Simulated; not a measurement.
**TlNiF3 under changes of volume**

One of the cells (13.657 Å³/atom); the others are scaled copies at fixed shape and fractional positions:

```
Tl Ni F
1.0
     4.08736    0.00000    0.00000
     0.00000    4.08736    0.00000
     0.00000    0.00000    4.08736
Tl Ni F
1 1 3
Direct
  0.50000 0.50000 0.50000
  0.00000 0.00000 0.00000
  0.00000 0.00000 0.50000
  0.00000 0.50000 0.00000
  0.50000 0.00000 0.00000
```

The cell comes from a database or a generator and needn't be the stable form of this composition.

| Quantity | Value |
| --- | --- |
| Program | unnamed code |
| Functional | PBE |
| Potentials or basis | built-in PAW |
| Cutoff | 420 eV (not typed: the program's choice for these potentials) |
| k mesh | 7 × 7 × 7 |
| Occupations | fermi-dirac, width 0.05 eV |
| Spin | collinear spin, ferromagnetic start |
| Starting moments | [0.0, 1.0, 0.0, 0.0, 0.0] μB |

```tsv
volume (Å³/atom)	energy over the lowest point (meV/atom)	pressure (GPa)	gap on the mesh (eV)
12.838	48.85	11.3	0.69
13.111	31.85	8.7	0.70
13.384	18.89	6.5	0.71
13.657	9.62	4.5	0.71
13.930	?	?	?
14.203	0.45	1.0	0.73
14.477	0.00	-0.4	0.73
```

What does the run at 13.930 Å³/atom give?

Energy over the lowest point 3.58 meV/atom; pressure 2.6 GPa; gap on the mesh 0.72 eV.

Worked out: A Birch-Murnaghan fit of order 3 (a polynomial in V^(-2/3)) to the other rows has its minimum at 14.39 Å³/atom with B0 = V·E''(V) = 76 GPa and B' = 4.6. It gives 3.56 meV/atom at 13.930 Å³/atom, against the run's 3.58, and -dE/dV = 2.7 GPa, against 2.6. A straight line through the other rows of the gap, of slope 0.339 eV per unit of ln V, gives 0.72 eV, against the run's 0.72.

Energies are extrapolated to zero smearing.


A mesh can miss the band edges.

Run times: 7 timed runs behind this (PBE single point; inputs of 5 atoms) needed 5.5 to 6.5 s of wall time each (median 5.9 s), on 2 threads of Arm Neoverse V1. Launch command: `dft run input.yaml --threads 2 --pin off --max-ram 5120MiB --backend cpu --events-out ev --progress --plain --runs-dir out`. The hosts were shared with other jobs. The program was a development build.
